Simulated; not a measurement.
# NiRh (P-1): further runs

Runs on NiRh. Level: PBEsol. Tasks: single point.

Program: an electronic-structure code. These are calculated values, not measurements. Logs are shortened: lines on timing, memory, paths and dates and some standing lists are left out, and cuts for length are marked.

## (1) The cell of the first run

The typed cell holds 2 atoms: a = 4.374 Å, b = 4.392 Å, c = 4.383 Å, α = 35.48°, β = 34.31°, γ = 34.90°.

The cell comes from a database or a generator and needn't be the stable form of this composition.

## (2) Single point, PBEsol, collinear spin, ferromagnetic start, 12.29 Å³/atom (strain_shear_xy = -0.04)

Input file input.yaml:

```yaml
crystal:
  lattice:
    - [1.298954093, 0.7324297841, 4.1117064147]
    - [-1.329302587, 0.7849949177, 4.1117064147]
    - [0.030348494, -1.5174247017, 4.1117064147]
  atoms:
    - { symbol: Rh, position: [0.5, 0.5, 0.5], spin: 0.6 }
    - { symbol: Ni, position: [0.0, 0.0, 0.0], spin: 1.0 }
kpoints:
  mp_grid: { grid: [12, 12, 12] }
scf:
  occupations: { method: fermi_dirac, width: 0.05 }
hamiltonian:
  xc: pbesol
  pseudopotentials: { kind: all_electron, lapw: { basis_error: 0.001 } }
magnetization:
  spin_polarized: true
output:
  forces: true
  stress: true
  eigenvalues: true
```

Potentials or basis: all-electron LAPW, scalar-relativistic.

Started as:

```
dft run input.yaml --threads 2 --pin off --max-ram 6144MiB --backend cpu --events-out ev --progress --plain --runs-dir out
```

What it wrote:

```text
Warning: RAYON_NUM_THREADS=2 ignored (pool sized by the plan → 2); use --threads N
LAPW: plane waves up to 8.946 Å⁻¹, error target 1.0e-3 eV per atom; small_component_spin mean_spin; Ni in spheres of 1.254 Å, 18 of its electrons in bands, Dirac shells []; Rh in spheres of 1.286 Å, 27 of its electrons in bands, Dirac shells [] (how accurate: hamiltonian.pseudopotentials.lapw.basis_error, Limitations)
Engine: dft, aarch64-unknown-linux-gnu
Pseudopotentials: kind: all_electron
Pseudopotential: Rh, LAPW, valence charge 27, lapw/all_electron/scalar/gaussian/Rh, Koelling and Harmon's equation, gaussian nucleus
Pseudopotential: Ni, LAPW, valence charge 18, lapw/all_electron/scalar/gaussian/Ni, Koelling and Harmon's equation, gaussian nucleus
Functional definition: PBEsol
  exchange = pbesol_x
  correlation = pbesol_c
Crystal: 2 atoms, lattice volume = 24.588 Å³
Basis set: ecut = 304.9095144850455 eV, 289 PW (Γ), FFT grids on a1−a3, −a1+a2, a1, exchange–correlation at level 2
Bands: 28, of which v1, the nominal top of the filled ones, is band 23 counted from 1 (22 counted from 0)
Symmetry: 2 space group operations
Space group: P-1 (ITA 2), of the structure as read, at distance tolerance 2.9e-5 Å
Magnetic group: BNS 2.4 (UNI 4), of the structure as read, at distance tolerance 2.9e-5 Å
k-points: 868 of 1728
Non-local potential: Rh, projectors of the file, none
Non-local potential: Ni, projectors of the file, none
Initial density: superposition of atomic densities (chi_scale 0.1, normalization cell)
Starting moments: Σ|m| = 1.6 μB on 2 of 2 sites
Initial wavefunctions: plane waves of lowest kinetic energy (no species holds an atomic orbital)
Functional: x = pbesol(κ = 0.804, μ = 0.12345679012345678), c = pbesol(β = 0.046)
iter 1 solved again at ethr=2.13e-3 eV; its pass at ethr=1.00e-1 eV (dr2=9.61e-1 eV) is discarded
SCF iter   1: F=—  HF=-171470.298087 eV  |F-HF|=—  |Δ(HF+E_count)|=         —  Δρ=3.10e-2 (↑2.65e-2 ↓3.10e-2)  dr2=9.59e-1  dr2_m=7.64e-2  M=0.816 μB ∫|m|=0.835 μB  β_m=0.30  ethr=2.13e-3  ⟨swp⟩=2.0  Hψ=321605  notcnv=0
Mixer restart at iter 1: flushing history
preconditioner: auto → Kerker (q_TF=auto, 3.017 Å⁻¹)  [metal: Δε(μ)=0.001 eV  Ē_g=10.393 eV  σ=0.050 eV  W_gap=0.00  n_scr=14 (ndim 8)  ℏωp=32.6 eV  f_vac=0.000  D(μ)=3.66/eV (n_scr^D=60)]
[... 9 lines left out ...]
SCF iter   8: F=—  HF=-171471.144914 eV  |F-HF|=—  |Δ(HF+E_count)|=   8.20e-5  Δρ=4.69e-4 (↑1.81e-4 ↓4.69e-4)  dr2=2.04e-4  dr2_m=6.83e-6  M=0.960 μB ∫|m|=1.024 μB  β_m=0.97  ethr=3.23e-7  ⟨swp⟩=2.2  Hψ=139636  notcnv=0
SCF iter   9: F=—  HF=-171471.144951 eV  |F-HF|=—  |Δ(HF+E_count)|=   3.68e-5  Δρ=1.31e-4 (↑3.13e-5 ↓1.31e-4)  dr2=8.78e-6  dr2_m=1.08e-6  M=0.969 μB ∫|m|=1.035 μB  β_m=0.90  ethr=3.23e-7  ⟨swp⟩=2.0  Hψ=139257  notcnv=0
SCF iter  10: F=—  HF=-171471.144953 eV  |F-HF|=—  |Δ(HF+E_count)|=   2.11e-6  Δρ=2.09e-5 (↑1.32e-5 ↓2.09e-5)  dr2=2.24e-7  dr2_m=3.87e-8  M=0.971 μB ∫|m|=1.037 μB  β_m=0.82  ethr=1.95e-8  ⟨swp⟩=2.0  Hψ=139256  notcnv=0
SCF iter  11: F=—  HF=-171471.144953 eV  |F-HF|=—  |Δ(HF+E_count)|=   2.14e-7  Δρ=4.74e-6 (↑4.74e-6 ↓4.07e-6)  dr2=5.81e-9  dr2_m=3.08e-9  M=0.972 μB ∫|m|=1.038 μB  β_m=0.81  ethr=4.98e-10  ⟨swp⟩=2.0  Hψ=139258  notcnv=0
SCF iter  12: F=—  HF=-171471.144953 eV  |F-HF|=—  |Δ(HF+E_count)|=   3.03e-9  Δρ=4.58e-6 (↑1.79e-6 ↓4.58e-6)  dr2=7.62e-9  dr2_m=1.76e-9  M=0.972 μB ∫|m|=1.037 μB  β_m=0.81  ethr=1.29e-11  ⟨swp⟩=3.0  Hψ=146202  notcnv=0
SCF iter  13: F=—  HF=-171471.144953 eV  |F-HF|=—  |Δ(HF+E_count)|=   2.47e-9  Δρ=7.42e-7 (↑7.42e-7 ↓7.11e-7)  dr2=2.48e-10  dr2_m=4.82e-11  M=0.971 μB ∫|m|=1.037 μB  β_m=0.89  ethr=1.29e-11  ⟨swp⟩=2.0  Hψ=139255  notcnv=0
SCF iter  14: F=-171471.144953 eV  HF=-171471.144953 eV  |F-HF|=1.75e-9  |Δ(HF+E_count)|=  4.07e-10  Δρ=7.69e-7 (↑3.77e-7 ↓7.69e-7)  dr2=7.44e-10  dr2_m=1.54e-11  M=0.971 μB ∫|m|=1.037 μB  ethr=5.07e-12 (applied; sched 1.00e-12)  ⟨swp⟩=2.0  Hψ=139255  notcnv=0
SCF 1 converged in 14 iterations: F = -171471.144953 eV  dr2 = 7.44e-10
SCF converged after 14 iterations
Magnetization: 0.9714 μB (22.9857 up, 22.0143 down)
Absolute magnetization: 1.0373 μB (∫|ρ↑−ρ↓|)
Spin contamination: 0.0103 ħ² per cell (⟨S²⟩ above its minimum at these occupations)
Per-site moments (μB) at R_I (Å): [(0.34629327552359257, 1.286115621188891), (0.6481895997401406, 1.2536220310546062)]
Free energy (F): -171471.144953 eV
Harris-Foulkes:  -171471.144953 eV  (|F-HF|=1.75e-9)
Internal energy: -171471.113462 eV  (E = F + TS)
E sigma→0 (E₀):  -171471.129208 eV
Entropy (-TS):   -0.031490 eV (-15.745 meV/atom)
Fermi energy:    21.621817 eV
--- Per-component energies (eV) ---
  E_band       = -3068.057734
  E_kinetic    = 177546.972080
  E_xc         = -5410.869724
  E_electrostatic = -343607.215819  (all electrons and nuclei)
  E_smearing   = -0.031490  (= −TS)
  E_closure    = 0.000000  (closes the sum)
  E_atoms      = -171455.373509  (free atoms, spherical and without spin; not in F)
  Σ components = -171471.144953   (vs F -171471.144953, Δ=0.00e0)
  Basis errors (estimates in eV, not in F): energy 2.5e-4 per atom: plane waves 2.1e-4 (1.1e-4 summed), levels above the bands 1.7e-104, relativity 2.3e-8, radial functions 3.9e-5, core shells 1.2e-6; eigenvalues (radial functions only) 2.5e-6; not estimated: angular momenta, meshes, grids; target (lapw.basis_error) 1.0e-3; muffin-tin radii Ni 1.254 Å, Rh 1.286 Å
--- Forces (eV/Å), atoms counted from 1 ---
  atom   1  Rh     0.00000000     0.00000000     0.00000000
  atom   2  Ni     0.00000000     0.00000000     0.00000000
  max |Σ_I F_I| component: 0.00e0 eV/Å
--- Stress (GPa, compression-positive) ---
       -3.177035       5.193384      -1.458244
        5.193384      -2.746426      -0.017197
       -1.458244      -0.017197       0.416524
  P = ⅓ Tr σ = -1.8356 GPa (-18.356 kbar)
--- Band table (eV; the first three rows and the last of 1736) ---
  k-point 0 ↑: bands = ["-275.2105", "-275.2075", "-275.1771", "-275.1692", "-275.1610", "-81.6661", "-57.1515", "-42.3273", "-42.0918", "-42.0687", "-25.0107", "-24.7080", "-24.6882", "13.1072", "15.8595", "18.1368", "18.7256", "18.9463", "19.2121", "19.2575", "20.3535", "20.5519", "21.7552", "21.8537", "22.2730", "29.6051", "38.0468", "40.8926"]
  k-point 1 ↑: bands = ["-275.2105", "-275.2075", "-275.1771", "-275.1692", "-275.1610", "-81.6653", "-57.1446", "-42.3265", "-42.0965", "-42.0716", "-25.0041", "-24.7475", "-24.7098", "13.3522", "16.0503", "18.1424", "18.7477", "18.9005", "19.2230", "19.2867", "20.3007", "20.5267", "20.7103", "21.7280", "23.6079", "29.6636", "38.3326", "40.5560"]
  k-point 2 ↑: bands = ["-275.2105", "-275.2075", "-275.1771", "-275.1692", "-275.1610", "-81.6634", "-57.1258", "-42.3241", "-42.1113", "-42.0780", "-24.9863", "-24.8818", "-24.7412", "14.0436", "16.5343", "17.9754", "18.5572", "19.0100", "19.3668", "19.4447", "19.6970", "20.2133", "20.6319", "21.5287", "25.1904", "29.9237", "37.0891", "39.5713"]
  k-point 867 ↓: bands = ["-275.1531", "-275.1511", "-275.1144", "-275.1040", "-275.0914", "-80.8625", "-56.8767", "-41.5378", "-41.3125", "-41.2863", "-24.7066", "-24.4389", "-24.4191", "15.1632", "15.4736", "18.5519", "18.6703", "19.3616", "19.6736", "20.0775", "20.3561", "20.7877", "20.8223", "21.2262", "21.3803", "35.9205", "38.7005", "39.3394"]
```

Wall time 4.6 min (2 threads of Arm Neoverse V2, shared host); peak memory 3.6 GiB.

Results:

| Item | Value |
| --- | --- |
| Free energy | -171471.1450 eV |
| Pressure | -1.8 GPa |
| Band gap on the k mesh | none (metal or under the smearing width) |
| Net moment | 0.97 μB per cell |
| Absolute moment | 1.04 μB per cell |
| Site moments | Rh +0.35; Ni +0.65 μB |

## (3) Single point, PBEsol, collinear spin, ferromagnetic start, 12.30 Å³/atom (strain_shear_xy = -0.02)

Edit input.yaml of step 2 so:

```diff
@@ -2,5 +2,5 @@
   lattice:
-    - [1.298954093, 0.7324297841, 4.1117064147]
-    - [-1.329302587, 0.7849949177, 4.1117064147]
-    - [0.030348494, -1.5174247017, 4.1117064147]
+    - [1.3065412165, 0.7455710675, 4.1117064147]
+    - [-1.3217154635, 0.7718536343, 4.1117064147]
+    - [0.015174247, -1.5174247017, 4.1117064147]
   atoms:
```

Potentials or basis: all-electron LAPW, scalar-relativistic.

Started as:

```
dft run input.yaml --threads 2 --pin off --max-ram 6144MiB --backend cpu --events-out ev --progress --plain --runs-dir out
```

Wall time 4.8 min (2 threads of Arm Neoverse V2, shared host); peak memory 3.6 GiB.

Results (log left out):

* Free energy: -171471.1568 eV
* Pressure: -2.1 GPa
* Band gap on the k mesh: none (metal or under the smearing width)
* Net moment: 0.98 μB per cell
* Absolute moment: 1.05 μB per cell
* Site moments: Rh +0.35; Ni +0.66 μB
